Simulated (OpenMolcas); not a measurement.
**Rh⁴⁺ among point charges: CASSCF and CASPT2 levels and susceptibility**

Aim: the splitting of the states of Rh⁴⁺ in the field of 6 point charges, its lowest levels with spin-orbit coupling and its magnetic susceptibility.

Method: state-averaged CASSCF and CASPT2, spin-orbit coupling by RASSI with atomic mean-field integrals. Code: OpenMolcas 26.06.

## 1. Starting point

* Species: Rh⁴⁺ (rhodium, Z = 45, 41 electrons)
* Basis: ANO-RCC-VTZP [7s6p4d2f1g], 68 functions
* Scalar Hamiltonian: DKH2, point nucleus
* Inactive shells: 1s 2s 2p 3s 3p 3d 4s 4p
* Active space: 5 electrons in 5 orbitals (4d)
* Some configurations of this space: 4d5
* Orbitals: optimised for each spin and parity, averaged over all roots

Outer shells as boxes (Hund's rule):

4d5
```
4d [↑ ][↑ ][↑ ][↑ ][↑ ]
```

The ion sits among 6 point charges of -1 e arranged as a tetragonal octahedron (D4h), 2.04 Å from the ion, with the axial distance 2.122 Å.

The work runs as a chain of OpenMolcas steps in one folder; each step below is one input file. Labels, J, g values, rates, χT and fits are worked out afterwards by a script from the matrices that RASSI stores. The input lists half of the charges; inversion (Group=XYZ) makes the rest.

## 2. GATEWAY and SEWARD: basis and integrals

Input file a.inp:

```
&GATEWAY
Coord
1

Rh 0.0 0.0 0.0
Basis=ANO-RCC-VTZP
Group=XYZ
NoMove
AngMom=0.0 0.0 0.0
AMFI
XField
3 Angstrom 0
2.040000 0.000000 0.000000 -1.000000
0.000000 2.040000 0.000000 -1.000000
0.000000 0.000000 2.121600 -1.000000
&SEWARD
```

Launch:

```bash
> OMP_NUM_THREADS=1 MOLCAS_MEM=1689 MOLCAS_PROJECT=a pymolcas a.inp > a.log
```

What it wrote:

```text
Basis set label: RH.ANO-RCC...7S6P4D2F1G.

      Electronic valence basis set:
      ------------------
      Associated Effective Charge  45.000000 au
      Associated Actual Charge     45.000000 au
      Nuclear Model: Point charge

      Shell  nPrim  nBasis  Cartesian Spherical Contaminant
         s      21       7        X
         p      18       6        X
         d      13       4                 X
         f       6       2                 X
         g       4       1                 X
                  Relativistic Douglas-Kroll-Hess integrals:
                    - DKH order of Hamiltonian: 2
                    - DKH order of Properties : 0
                  Atomic mean-field integrals
```

## 3. CASSCF: sextets of even parity, 1 root

Input file a.inp:

```
&RASSCF
FileOrb=start.orb
Symmetry=1
Spin=6
nActEl=5 0 0
Inactive=9 9
Ras2=5 0
CIRoot=1 1 1
SDav=1
CIMx=300
Iter=120 100
PrWF=0.3
OrbListing=Nothing
MaxOrb=0
>>> COPY $Project.JobIph JOB001
```

Launch:

```bash
> OMP_NUM_THREADS=1 MOLCAS_MEM=1689 MOLCAS_PROJECT=a pymolcas a.inp > a.log
```

start.orb holds the contracted functions of the basis, ordered by shell, or the orbitals of the step before.

What it wrote, cut to the lines that bear on the results:

```text
[...]
      Number of active orbitals                  5
[...]
      Spin quantum number                      2.5
[...]
      Active orbitals                            5   0
[...]
      Number of CSFs                             1
      Number of root(s) required                 1
[...]
      Convergence after  8 iterations
[...]
      Natural orbitals and occupation numbers for root  1
      sym 1:   1.000000   1.000000   1.000000   1.000000   1.000000
::    RASSCF root number  1 Total energy:  -4783.13093880
```

## 4. CASSCF: quartets of even parity, 24 roots

Input file a.inp:

```
&RASSCF
FileOrb=start.orb
Symmetry=1
Spin=4
nActEl=5 0 0
Inactive=9 9
Ras2=5 0
CIRoot=24 24 1
SDav=24
CIMx=300
Iter=120 100
PrWF=0.3
OrbListing=Nothing
MaxOrb=0
>>> COPY $Project.JobIph JOB002
```

Launch:

```bash
> OMP_NUM_THREADS=1 MOLCAS_MEM=1689 MOLCAS_PROJECT=a pymolcas a.inp > a.log
```

What it wrote, cut to the lines that bear on the results:

```text
[...]
      Number of active orbitals                  5
[...]
      Spin quantum number                      1.5
[...]
      Active orbitals                            5   0
[...]
      Number of CSFs                            24
      Number of root(s) required                24
[...]
      Convergence after  7 iterations
[...]
      Natural orbitals and occupation numbers for root  1
      sym 1:   1.685024   1.000000   1.000000   1.000000   0.314976
      Natural orbitals and occupation numbers for root  2
      sym 1:   1.023955   1.637446   0.980823   0.996562   0.361215
      Natural orbitals and occupation numbers for root  3
      sym 1:   1.023955   0.996562   0.361215   1.637446   0.980823
::    RASSCF root number  1 Total energy:  -4782.99726221
::    RASSCF root number  2 Total energy:  -4782.99655325
::    RASSCF root number  3 Total energy:  -4782.99655325
[...]
::    RASSCF root number 21 Total energy:  -4782.89908172
::    RASSCF root number 22 Total energy:  -4782.89883385
::    RASSCF root number 23 Total energy:  -4782.89691834
::    RASSCF root number 24 Total energy:  -4782.89691834
```

## 5. Reference wave functions, doublets of even parity, 75 roots

Input file a.inp:

```
&RASSCF
FileOrb=start.orb
Symmetry=1
Spin=2
nActEl=5 0 0
Inactive=9 9
Ras2=5 0
CIRoot=75 75 1
SDav=75
CIMx=300
Iter=120 100
PrWF=0.3
OrbListing=Nothing
MaxOrb=0
>>> COPY $Project.JobIph JOB003
```

What it wrote, cut to the lines that bear on the results:

```text
[...]
      Number of active orbitals                  5
[...]
      Spin quantum number                      0.5
[...]
      Active orbitals                            5   0
[...]
      Number of CSFs                            75
      Number of root(s) required                75
[...]
      Convergence after  7 iterations
[...]
      Natural orbitals and occupation numbers for root  1
      sym 1:   1.082588   1.487573   0.431993   1.487573   0.510274
      Natural orbitals and occupation numbers for root  2
      sym 1:   1.476598   1.467736   0.555936   1.072240   0.427489
      Natural orbitals and occupation numbers for root  3
      sym 1:   1.476598   1.072240   0.555936   1.467736   0.427489
::    RASSCF root number  1 Total energy:  -4782.93852538
::    RASSCF root number  2 Total energy:  -4782.93808462
::    RASSCF root number  3 Total energy:  -4782.93808462
[...]
::    RASSCF root number 27 Total energy:  -4782.88833702
::    RASSCF root number 28 Total energy:  -4782.88832486
::    RASSCF root number 29 Total energy:  -4782.88667113
::    RASSCF root number 30 Total energy:  -4782.88563310
```

## 6. State interaction with spin-orbit coupling

Input file a.inp:

```
&RASSI
NrOfJobIphs=3 1 24 75
1
1 2 3 4 5 6 7 8 9 10 11 12 13 14 15 16 17 18 19 20 21 22 23 24
1 2 3 4 5 6 7 8 9 10 11 12 13 14 15 16 17 18 19 20 21 22 23 24 25 26 27
28 29 30 31 32 33 34 35 36 37 38 39 40 41 42 43 44 45 46 47 48 49 50 51
52 53 54 55 56 57 58 59 60 61 62 63 64 65 66 67 68 69 70 71 72 73 74 75
IphNames
JOB001
JOB002
JOB003
EJob
SpinOrbit
DIPRint=1.0
SOCoupling=1000.0
Subsets=2
Property=9
'ANGMOM' 1 'ANGMOM' 2 'ANGMOM' 3 'MLTPL  1' 1 'MLTPL  1' 2 'MLTPL  1' 3
'AMFI' 1 'AMFI' 2 'AMFI' 3
SOProperty=3
'ANGMOM' 1 'ANGMOM' 2 'ANGMOM' 3
```

What it wrote:

```text
SPIN-FREE ENERGIES:
  (Shifted by EMIN (a.u.) =      -4783.1309388011)

 SF State       Relative EMIN(au)   Rel lowest level(eV)    D:o, cm**(-1)      L_eff

     1             0.0000000000        0.0000000000              0.0000         0.0
     2             0.1336765954        3.6375254683          29338.6215         3.7
     3             0.1343855505        3.6568171206          29494.2192         3.7
     4             0.1343855505        3.6568171206          29494.2192         3.7
     5             0.1376338749        3.7452085312          30207.1440         4.0
     6             0.1376338749        3.7452085312          30207.1440         4.0
     7             0.1382876812        3.7629995058          30350.6379         4.0
     8             0.1389452335        3.7808924156          30494.9539         4.0
     9             0.1389755033        3.7817160978          30501.5973         4.0
    10             0.1394499901        3.7946275416          30605.7352         4.0
    11             0.1657675319        4.5107643375          36381.7680         1.8
    12             0.1657675319        4.5107643375          36381.7680         1.8
    13             0.1674530849        4.5566305719          36751.7041         1.7
    14             0.1697642803        4.6195214013          37258.9528         1.9
    15             0.1697642803        4.6195214013          37258.9528         1.9
    16             0.1700588456        4.6275369309          37323.6024         2.0
    17             0.1711884595        4.6582752923          37571.5240         2.0
    18             0.1713422318        4.6624596506          37605.2732         2.0
    26             0.1924134204        5.2358359025          42229.8645         5.7
    27             0.1928541777        5.2478295189          42326.5996         5.7
    28             0.1928541777        5.2478295189          42326.5996         5.7
    29             0.1955352718        5.3207858049          42915.0317         5.8
    30             0.1959402959        5.3318070723          43003.9242         5.9
    31             0.1963343851        5.3425307861          43090.4168         5.9
    32             0.1963343851        5.3425307861          43090.4168         5.9
    33             0.1970644084        5.3623957319          43250.6384         5.9
    34             0.1974871197        5.3738982924          43343.4128         5.9
    35             0.1974871197        5.3738982924          43343.4128         5.9
    36             0.1982276987        5.3940504739          43505.9511         6.0
    37             0.1983153878        5.3964366153          43525.1966         6.0
    38             0.1994181797        5.4264451117          43767.2315         6.0
    39             0.2169016267        5.9021939412          47604.4046         3.1
    40             0.2181303637        5.9356295776          47874.0812         3.0
    41             0.2181303637        5.9356295776          47874.0812         3.0
    42             0.2240059828        6.0955133199          49163.6305         2.6
    43             0.2241058850        6.0982317977          49185.5565         2.5
    44             0.2300319712        6.2594888182          50486.1821         3.3
    45             0.2300319712        6.2594888182          50486.1821         3.3
    46             0.2307299772        6.2784825289          50639.3767         3.2
    19             0.2308840948        6.2826762804          50673.2016         3.0
Eigenvalues of complex Hamiltonian:
   -----------------------------------
  (Shifted by EMIN (a.u.) =      -4783.1309388011)

 SO State       Relative EMIN(au)   Rel lowest level(eV)    D:o, cm**(-1)     J-value

     1            -0.0015108625        0.0000000000              0.0000         2.5
     2            -0.0015108625        0.0000000000              0.0000         2.5
     3            -0.0015087217        0.0000582520              0.4698         2.1
     4            -0.0015087217        0.0000582520              0.4698         2.1
     5            -0.0015035888        0.0001979270              1.5964         1.2
     6            -0.0015035888        0.0001979270              1.5964         1.2
     7             0.1304313729        3.5903311288          28957.9735         2.7
     8             0.1304313729        3.5903311288          28957.9735         2.7
     9             0.1314541305        3.6181617821          29182.4428         3.0
    10             0.1314541305        3.6181617821          29182.4428         3.0
    11             0.1319636921        3.6320276580          29294.2787         2.5
    12             0.1319636921        3.6320276580          29294.2787         2.5
    13             0.1322432350        3.6396344071          29355.6312         3.4
    14             0.1322432350        3.6396344071          29355.6312         3.4
    15             0.1325615201        3.6482953869          29425.4867         3.6
    16             0.1325615201        3.6482953869          29425.4867         3.6
    17             0.1335260371        3.6745412309          29637.1737         3.0
    18             0.1335260371        3.6745412309          29637.1737         3.0
    19             0.1343341055        3.6965298924          29814.5243         2.6
    20             0.1343341055        3.6965298924          29814.5243         2.6
    21             0.1355792399        3.7304117249          30087.7997         3.4
    22             0.1355792399        3.7304117249          30087.7997         3.4
    23             0.1357416155        3.7348301900          30123.4370         3.0
    24             0.1357416155        3.7348301900          30123.4370         3.0
    25             0.1368380595        3.7646659536          30364.0787         4.3
    26             0.1368380595        3.7646659536          30364.0787         4.3
    27             0.1370079997        3.7692902596          30401.3762         3.3
    28             0.1370079997        3.7692902596          30401.3762         3.3
    29             0.1371245382        3.7724614337          30426.9534         3.8
    30             0.1371245382        3.7724614337          30426.9534         3.8
    31             0.1371930683        3.7743262349          30441.9941         4.5
    32             0.1371930683        3.7743262349          30441.9941         4.5
    33             0.1372756986        3.7765747197          30460.1293         4.1
    34             0.1372756986        3.7765747197          30460.1293         4.1
    35             0.1373008896        3.7772602017          30465.6581         3.5
    36             0.1373008896        3.7772602017          30465.6581         3.5
    37             0.1378532024        3.7922893983          30586.8768         3.5
    38             0.1378532024        3.7922893983          30586.8768         3.5
    39             0.1382025537        3.8017957316          30663.5505         4.1
    40             0.1382025537        3.8017957316          30663.5505         4.1
    41             0.1382109262        3.8020235593          30665.3881         2.5
Weights of the five most important spin-orbit-free states for each spin-orbit state.

 SO State  Total energy (au)           Spin-free states, spin, and weights
 -------------------------------------------------------------------------------------------------------
    1        -0.001511       1 2.5  0.9905   13 1.5  0.0044   11 1.5  0.0012   12 1.5  0.0012    2 1.5  0.0012
    2        -0.001511       1 2.5  0.9905   13 1.5  0.0044   12 1.5  0.0012   11 1.5  0.0012    2 1.5  0.0012
    3        -0.001509       1 2.5  0.9906   13 1.5  0.0029   11 1.5  0.0017   12 1.5  0.0017    2 1.5  0.0008
    4        -0.001509       1 2.5  0.9906   13 1.5  0.0029   12 1.5  0.0017   11 1.5  0.0017    2 1.5  0.0008
    5        -0.001504       1 2.5  0.9906   11 1.5  0.0026   12 1.5  0.0026   14 1.5  0.0011   15 1.5  0.0011
    6        -0.001504       1 2.5  0.9906   12 1.5  0.0026   11 1.5  0.0026   15 1.5  0.0011   14 1.5  0.0011
    7         0.130431       2 1.5  0.4985    3 1.5  0.1894    4 1.5  0.1894    5 1.5  0.0146    6 1.5  0.0146
    8         0.130431       2 1.5  0.4985    3 1.5  0.1894    4 1.5  0.1894    5 1.5  0.0146    6 1.5  0.0146
    9         0.131454       2 1.5  0.6902    4 1.5  0.1307    3 1.5  0.1307   42 0.5  0.0062   15 1.5  0.0053
   10         0.131454       2 1.5  0.6902    4 1.5  0.1307    3 1.5  0.1307   42 0.5  0.0062   14 1.5  0.0053
   11         0.131964       2 1.5  0.4247    4 1.5  0.2550    3 1.5  0.2550    5 1.5  0.0094    6 1.5  0.0094
   12         0.131964       2 1.5  0.4247    3 1.5  0.2550    4 1.5  0.2550    5 1.5  0.0094    6 1.5  0.0094
```

Time for these steps: 28 s (1 thread of Intel Xeon Platinum 8488C (Sapphire Rapids), shared host).

Spin-free states, with their symmetry labels:

| state | degeneracy | E (cm-1) | free-ion L (%) |
| --- | --- | --- | --- |
| 6A1 | 1 | 0 | S (100) |
| 4A2 | 1 | 29339 | G (85) |
| 4E | 2 | 29494 | G (86) |
| 4E | 2 | 30207 | G (99) |
| 4B2 | 1 | 30351 | G (100) |
| 4B1 | 1 | 30495 | G (100) |
| 4A1 | 1 | 30502 | G (100) |
| 4A1 | 1 | 30606 | G (100) |
| 4E | 2 | 36382 | P (63) |
| 4A2 | 1 | 36752 | P (85) |
| 4E | 2 | 37259 | D (71) |
| 4B2 | 1 | 37324 | D (99) |
| 4A1 | 1 | 37572 | D (100) |
| 4B1 | 1 | 37605 | D (100) |
| 2B2 | 1 | 42230 | I (83) |
| 2E | 2 | 42327 | I (84) |
| 2B1 | 1 | 42915 | I (90) |
| 2A2 | 1 | 43004 | I (92) |
| 2E | 2 | 43090 | I (93) |
| 2B2 | 1 | 43251 | I (94) |
| 2E | 2 | 43343 | I (95) |
| 2B1 | 1 | 43506 | I (98) |
| 2A1 | 1 | 43525 | I (98) |
| 2A1 | 1 | 43767 | I (100) |

With spin-orbit coupling:

```tsv
E (cm-1)	Degeneracy	Label	2S+1	g
0.0	2	E1/2	6	2.00 6.00 6.00
0.5	2	E3/2	6	0.30 0.30 5.98
1.6	2	E3/2	6	0.30 0.30 9.97
28958	2	E3/2	4	2.00 2.00 2.81
29182	2	E1/2	4	2.57 4.17 4.17
29294	2	E3/2	4	0.50 0.50 1.28
29356	2	E1/2	4	0.81 2.11 2.11
29425	2	E3/2	4	2.21 3.33 3.33
29637	2	E1/2	4	2.15 2.45 2.45
29815	2	E3/2	4	1.54 1.54 3.00
30088	2	E3/2	4	1.85 4.18 4.18
30123	2	E1/2	4	0.47 0.47 4.83
30364	2	E1/2	4	2.16 5.65 5.65
30401	2	E3/2	4	0.17 0.17 1.99
30427	2	E1/2	4	1.96 1.96 3.54
30442	2	E3/2	4	0.42 0.42 2.24
30460	2	E1/2	4	0.88 0.88 5.94
30466	2	E3/2	4	0.29 0.97 0.97
30587	2	E1/2	4	0.05 0.05 1.33
30664	2	E3/2	4	0.26 0.26 4.96
30665	2	E1/2	4	2.80 3.37 3.37
34298	2	E1/2	4	2.07 4.39 4.39
34681	2	E3/2	4	0.14 3.30 3.30
34918	2	E3/2	4	2.52 2.89 2.89
```

The table of states holds 24 of 76 computed; the rest, higher up, is left out. Principal g values are given for doublets only; a zero marks a field direction without first-order Zeeman splitting.

Powder χT (cm³ K/mol): 4.32 at 2 K, 4.36 at 5 K, 4.37 at 10 K, 4.37 at 20 K, 4.37 at 50 K, 4.37 at 100 K, 4.37 at 150 K, 4.37 at 200 K, 4.37 at 250 K, 4.37 at 300 K.

[end of part 1 of 2]
